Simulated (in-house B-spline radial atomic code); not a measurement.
# Ds⁶⁴⁺: excited configurations

Wanted: excitation energies of Ds⁶⁴⁺ as differences of total energies (ΔSCF).

Program: in-house B-spline radial atomic code version 1. Level of theory: Dirac-Hartree-Fock, average of configuration, Fermi nucleus, basis-set limit. These are calculated values, not measurements, unless marked.

### Step 1. What is computed

| Quantity | Value |
| --- | --- |
| element | darmstadtium (Z = 110) |
| charge | +64 |
| electrons | 46 |
| configuration | [Kr] 4d10 |
| Hamiltonian | Dirac-Coulomb |
| nucleus | Fermi, rms radius 6.052 fm |

The outer shells:

[Kr] 4d10
```
[Kr] core
4d [↑↓][↑↓][↑↓][↑↓][↑↓]
```

Settings, as recorded:

```ini
Z = 110
electrons = 46.0
configuration = [Kr] 4d10
hamiltonian = dirac
method = hf
spin_polarised = False
nucleus = fermi
rms_radius = 6.0522139476378785
mass_number = 282
atomic_mass = 282.166174
speed_of_light = 137.035999084
```

The reference is known from an earlier run: -41763.481175 hartree in all. Up to eight levels, counted from the top:

| orbital | occupation | energy (eV) | <r> (bohr) |
| --- | --- | --- | --- |
| 3p3/2 | 4 | -10671.8 | 0.1235 |
| 3d3/2 | 4 | -9932.99 | 0.1054 |
| 3d5/2 | 6 | -9510.31 | 0.1115 |
| 4s1/2 | 2 | -6113.69 | 0.2250 |
| 4p1/2 | 2 | -5881.09 | 0.2198 |
| 4p3/2 | 4 | -5089.04 | 0.2531 |
| 4d3/2 | 4 | -4735.89 | 0.2412 |
| 4d5/2 | 6 | -4595.98 | 0.2499 |

### Step 2. [Ar] 3d9 4s2 4p6 4d10 5d1

Changes to the settings of step 1:

```diff
@@ -2,3 +2,3 @@
 electrons = 46.0
-configuration = [Kr] 4d10
+configuration = [Ar] 3d9 4s2 4p6 4d10 5d1
 hamiltonian = dirac
```

From the run's result record (rounded, not every field):

```text
{
  "status": "converged",
  "iterations": 8,
  "energy [hartree]": {"total": -41510.2066438, "kinetic": 59293.3135334, "nuclear": -107918.145434, "coulomb": 7600.89568005, "exact_exchange": -486.270423392},
  "breit [hartree]": {"gaunt": 79.49749, "retardation": -7.93812, "frequency_dependence": -2.358051},
  "qed [hartree]": {"self_energy": 78.51276, "uehling": -27.032, "wichmann_kroll": 1.690879},
  "recoil [hartree]": 0.04222995,
  "total_with_corrections [hartree]": -41387.7914529,
  "orbitals [hartree, bohr; first row names the columns]": [
    ["name", "occ", "eps", "<r>"],
    ["1s1/2", 2.0, -6874.8453, 0.010168],
    ["2s1/2", 2.0, -1504.7854, 0.041689],
    ["2p1/2", 2.0, -1466.0975, 0.032572],
    ["2p3/2", 4.0, -1106.0186, 0.045534],
    ["3s1/2", 2.0, -503.4351, 0.10919],
    ["3p1/2", 2.0, -485.51958, 0.10114],
    ["3p3/2", 4.0, -396.03483, 0.12314],
    ["3d3/2", 3.6, -369.63098, 0.10541],
    ["3d5/2", 5.4, -353.95468, 0.11146],
    ["4s1/2", 2.0, -226.78182, 0.22387],
    ["4p1/2", 2.0, -218.31835, 0.21849],
    ["4p3/2", 4.0, -188.80387, 0.25158],
    ["4d3/2", 4.0, -175.99458, 0.23891],
    ["4d5/2", 6.0, -170.75971, 0.24749],
    ["5d3/2", 0.4, -103.36479, 0.43008],
    ["5d5/2", 0.6, -101.12796, 0.44057]
  ],
  "sum_r [bohr^k]": {"-1": 981.8124, "1": 7.01352, "2": 1.674584},
  "energy_minus_base [hartree]": 253.274532,
  "energy_minus_base_with_corrections [hartree]": 252.783621
}
```

Run time: 0.62 s. Hardware: 1 thread, shared host.

energy_minus_base is the energy less that of the reference run.

Radial density 4πr²n(r) and radial functions P(r) = rR(r):

| r (bohr) | 4πr²n | 3d5/2 | 5d5/2 |
| --- | --- | --- | --- |
| 0.00103 | 67.46 | 0.0001 | 0.0001 |
| 0.00151 | 97.09 | 0.0004 | 0.0002 |
| 0.00222 | 132.7 | 0.0012 | 0.0006 |
| 0.00326 | 168.1 | 0.0036 | 0.0017 |
| 0.00479 | 192.2 | 0.0105 | 0.0050 |
| 0.00704 | 193.1 | 0.0295 | 0.0139 |
| 0.0103 | 173.9 | 0.0792 | 0.0373 |
| 0.0152 | 165.5 | 0.2061 | 0.0962 |
| 0.0223 | 196.5 | 0.4897 | 0.2251 |
| 0.0328 | 221.4 | 1.0496 | 0.4665 |
| 0.0483 | 187.8 | 1.9274 | 0.7906 |
| 0.0709 | 192.1 | 2.8259 | 0.9302 |
| 0.104 | 189.3 | 3.0383 | 0.3855 |
| 0.153 | 99.08 | 2.1003 | -0.8273 |
| 0.225 | 108.6 | 0.7797 | -1.0421 |
| 0.331 | 45.68 | 0.1247 | 0.8438 |
| 0.486 | 5.597 | 0.0076 | 1.8157 |
| 0.714 | 0.3861 | 0.0002 | 0.6382 |
| 1.05 | 0.001375 | 0.0000 | 0.0395 |
| 1.54 | 5.096e-08 | 0.0000 | 0.0002 |

Clear maxima of the radial density (full grid of the record): 0.0058, 0.033, 0.086, 0.23 bohr.

### Step 3. [Kr] 4d9 8f1

Changes to the settings of step 2:

```diff
@@ -2,3 +2,3 @@
 electrons = 46.0
-configuration = [Ar] 3d9 4s2 4p6 4d10 5d1
+configuration = [Kr] 4d9 8f1
 hamiltonian = dirac
```

Results of the run:

```text
{
  "status": "converged",
  "iterations": 8,
  "energy [hartree]": {"total": -41627.7512385, "kinetic": 59404.1962881, "nuclear": -108179.700361, "coulomb": 7640.72118102, "exact_exchange": -492.968346872},
  "breit [hartree]": {"gaunt": 79.87409, "retardation": -7.970929, "frequency_dependence": -2.358899},
  "qed [hartree]": {"self_energy": 78.48839, "uehling": -27.02282, "wichmann_kroll": 1.690308},
  "recoil [hartree]": 0.0422136,
  "total_with_corrections [hartree]": -41505.0088788,
  "orbitals [hartree, bohr; first row names the columns]": [
    ["name", "occ", "eps", "<r>"],
    ["1s1/2", 2.0, -6872.3744, 0.010167],
    ["2s1/2", 2.0, -1502.3697, 0.041697],
    ["2p1/2", 2.0, -1463.6503, 0.032579],
    ["2p3/2", 4.0, -1103.6762, 0.045554],
    ["3s1/2", 2.0, -502.3954, 0.10939],
    ["3p1/2", 2.0, -484.39782, 0.10134],
    ["3p3/2", 4.0, -395.32757, 0.12343],
    ["3d3/2", 4.0, -368.27182, 0.10544],
    ["3d5/2", 6.0, -352.70131, 0.11149],
    ["4s1/2", 2.0, -227.14899, 0.22448],
    ["4p1/2", 2.0, -218.59032, 0.21918],
    ["4p3/2", 4.0, -189.29151, 0.2523],
    ["4d3/2", 3.6, -176.50089, 0.24011],
    ["4d5/2", 5.4, -171.31555, 0.2487],
    ["8f5/2", 0.42857, -35.253891, 1.2902],
    ["8f7/2", 0.57143, -35.091581, 1.2968]
  ],
  "sum_r [bohr^k]": {"-1": 984.1899, "1": 7.754802, "2": 3.300223},
  "energy_minus_base [hartree]": 135.729937,
  "energy_minus_base_with_corrections [hartree]": 135.566195
}
```

Run time: 0.75 s. Hardware: 1 thread, shared host.

### Step 4. Run with [Kr] 4d9 4f1

Changes to the settings of step 3:

```diff
@@ -2,3 +2,3 @@
 electrons = 46.0
-configuration = [Kr] 4d9 8f1
+configuration = [Kr] 4d9 4f1
 hamiltonian = dirac
```

Results of the run:

```text
{
  "status": "converged",
  "iterations": 8,
  "energy [hartree]": {"total": -41746.3605669, "kinetic": 59518.8355969, "nuclear": -108552.925039, "coulomb": 7783.57767642, "exact_exchange": -495.848800847},
  "breit [hartree]": {"gaunt": 79.93411, "retardation": -7.984843, "frequency_dependence": -2.356988},
  "qed [hartree]": {"self_energy": 78.47434, "uehling": -27.01931, "wichmann_kroll": 1.690088},
  "recoil [hartree]": 0.04219762,
  "total_with_corrections [hartree]": -41623.5809775,
  "orbitals [hartree, bohr; first row names the columns]": [
    ["name", "occ", "eps", "<r>"],
    ["1s1/2", 2.0, -6868.944, 0.010167],
    ["2s1/2", 2.0, -1498.8625, 0.041696],
    ["2p1/2", 2.0, -1460.1624, 0.032578],
    ["2p3/2", 4.0, -1100.1611, 0.045553],
    ["3s1/2", 2.0, -498.94165, 0.10943],
    ["3p1/2", 2.0, -480.93205, 0.10139],
    ["3p3/2", 4.0, -391.95381, 0.12353],
    ["3d3/2", 4.0, -364.84435, 0.10552],
    ["3d5/2", 6.0, -349.29144, 0.11159],
    ["4s1/2", 2.0, -224.43396, 0.22511],
    ["4p1/2", 2.0, -215.85392, 0.21986],
    ["4p3/2", 4.0, -186.78962, 0.25327],
    ["4d3/2", 3.6, -173.94276, 0.2412],
    ["4d5/2", 5.4, -168.81182, 0.24988],
    ["4f5/2", 0.42857, -154.77309, 0.2233],
    ["4f7/2", 0.57143, -153.15611, 0.22713]
  ],
  "sum_r [bohr^k]": {"-1": 987.5828, "1": 6.70461, "2": 1.480325},
  "energy_minus_base [hartree]": 17.1206086,
  "energy_minus_base_with_corrections [hartree]": 16.994096
}
```

It took 0.68 s on 1 thread, shared host.

### Step 5. [Ar] 3d10 4s2 4p5 4d10 6d1

Changes to the settings of step 4:

```diff
@@ -2,3 +2,3 @@
 electrons = 46.0
-configuration = [Kr] 4d9 4f1
+configuration = [Ar] 3d10 4s2 4p5 4d10 6d1
 hamiltonian = dirac
```

Results of the run:

```text
{
  "status": "converged",
  "iterations": 8,
  "energy [hartree]": {"total": -41634.9573904, "kinetic": 59371.0462694, "nuclear": -108188.054699, "coulomb": 7673.73664735, "exact_exchange": -491.68560811},
  "breit [hartree]": {"gaunt": 79.7017, "retardation": -7.951645, "frequency_dependence": -2.339981},
  "qed [hartree]": {"self_energy": 78.41604, "uehling": -27.00682, "wichmann_kroll": 1.689046},
  "recoil [hartree]": 0.04229831,
  "total_with_corrections [hartree]": -41512.4067577,
  "orbitals [hartree, bohr; first row names the columns]": [
    ["name", "occ", "eps", "<r>"],
    ["1s1/2", 2.0, -6872.0378, 0.010167],
    ["2s1/2", 2.0, -1501.5854, 0.041695],
    ["2p1/2", 2.0, -1462.9141, 0.032578],
    ["2p3/2", 4.0, -1102.8618, 0.045556],
    ["3s1/2", 2.0, -501.58468, 0.1094],
    ["3p1/2", 2.0, -483.55612, 0.10143],
    ["3p3/2", 4.0, -394.51522, 0.12359],
    ["3d3/2", 4.0, -367.49146, 0.10533],
    ["3d5/2", 6.0, -351.92981, 0.11138],
    ["4s1/2", 2.0, -226.2294, 0.22451],
    ["4p1/2", 1.6667, -217.93895, 0.21915],
    ["4p3/2", 3.3333, -188.68473, 0.25221],
    ["4d3/2", 4.0, -175.67989, 0.24034],
    ["4d5/2", 6.0, -170.50117, 0.24891],
    ["6d3/2", 0.4, -68.853748, 0.66521],
    ["6d5/2", 0.6, -67.649937, 0.67787]
  ],
  "sum_r [bohr^k]": {"-1": 984.2656, "1": 7.139347, "2": 1.926414},
  "energy_minus_base [hartree]": 128.523785,
  "energy_minus_base_with_corrections [hartree]": 128.168316
}
```

Wall time 0.65 s (1 thread, shared host).

### Step 6. Configuration [Kr] 4d9 8p1

Changes to the settings of step 5:

```diff
@@ -2,3 +2,3 @@
 electrons = 46.0
-configuration = [Ar] 3d10 4s2 4p5 4d10 6d1
+configuration = [Kr] 4d9 8p1
 hamiltonian = dirac
```

Results of the run:

```text
{
  "status": "converged",
  "iterations": 8,
  "energy [hartree]": {"total": -41631.7829647, "kinetic": 59412.251296, "nuclear": -108193.002668, "coulomb": 7641.96443738, "exact_exchange": -492.996030152},
  "breit [hartree]": {"gaunt": 79.90196, "retardation": -7.974565, "frequency_dependence": -2.360785},
  "qed [hartree]": {"self_energy": 78.4951, "uehling": -27.02402, "wichmann_kroll": 1.690405},
  "recoil [hartree]": 0.04221489,
  "total_with_corrections [hartree]": -41509.0126459,
  "orbitals [hartree, bohr; first row names the columns]": [
    ["name", "occ", "eps", "<r>"],
    ["1s1/2", 2.0, -6872.2742, 0.010168],
    ["2s1/2", 2.0, -1502.3218, 0.041698],
    ["2p1/2", 2.0, -1463.5928, 0.032579],
    ["2p3/2", 4.0, -1103.6343, 0.045555],
    ["3s1/2", 2.0, -502.38011, 0.10939],
    ["3p1/2", 2.0, -484.38169, 0.10134],
    ["3p3/2", 4.0, -395.31294, 0.12343],
    ["3d3/2", 4.0, -368.25399, 0.10544],
    ["3d5/2", 6.0, -352.68463, 0.11149],
    ["4s1/2", 2.0, -227.13115, 0.22448],
    ["4p1/2", 2.0, -218.57319, 0.21917],
    ["4p3/2", 4.0, -189.27172, 0.25228],
    ["4d3/2", 3.6, -176.47944, 0.2401],
    ["4d5/2", 5.4, -171.29379, 0.24869],
    ["8p1/2", 0.33333, -40.807979, 1.1812],
    ["8p3/2", 0.66667, -38.385204, 1.2566]
  ],
  "sum_r [bohr^k]": {"-1": 984.3109, "1": 7.692125, "2": 3.107298},
  "energy_minus_base [hartree]": 131.698211,
  "energy_minus_base_with_corrections [hartree]": 131.562428
}
```

Run time: 0.63 s. Hardware: 1 thread, shared host.

### Step 7. All configurations in order

| net move | configuration | energy above the reference (eV) | with Breit, QED, recoil (eV) | largest <r> (bohr) |
| --- | --- | --- | --- | --- |
| 4d → 4f | [Kr] 4d9 4f1 | 465.88 | 462.43 | 0.253 |
| 4p → 6d | [Ar] 3d10 4s2 4p5 4d10 6d1 | 3497.31 | 3487.64 | 0.678 |
| 4d → 8p | [Kr] 4d9 8p1 | 3583.69 | 3580.00 | 1.26 |
| 4d → 8f | [Kr] 4d9 8f1 | 3693.40 | 3688.94 | 1.30 |
| 3d → 5d | [Ar] 3d9 4s2 4p6 4d10 5d1 | 6891.95 | 6878.59 | 0.441 |

Quantum defects of the promoted electron, δ = n − ζ/√(−2ε) with ζ = 65 and ε its orbital energy in hartree:

| promotion | δ |
| --- | --- |
| 4p → 6d | 0.432 |
| 4d → 8p | 0.658 |
| 4d → 8f | 0.249 |
| 3d → 5d | 0.450 |

What this shows: The lowest of them is 4d → 4f at 465.88 eV and the highest 3d → 5d at 6891.95 eV. Koopmans' estimate of the ionisation threshold is 4595.98 eV; 1 configuration exceeds it by over 2 % and could autoionise. Two partly filled shells share a symmetry and can mix in the average, which may lower the energy, for: 3d → 5d. These are averages over configurations, without correlation, not spectroscopic levels.
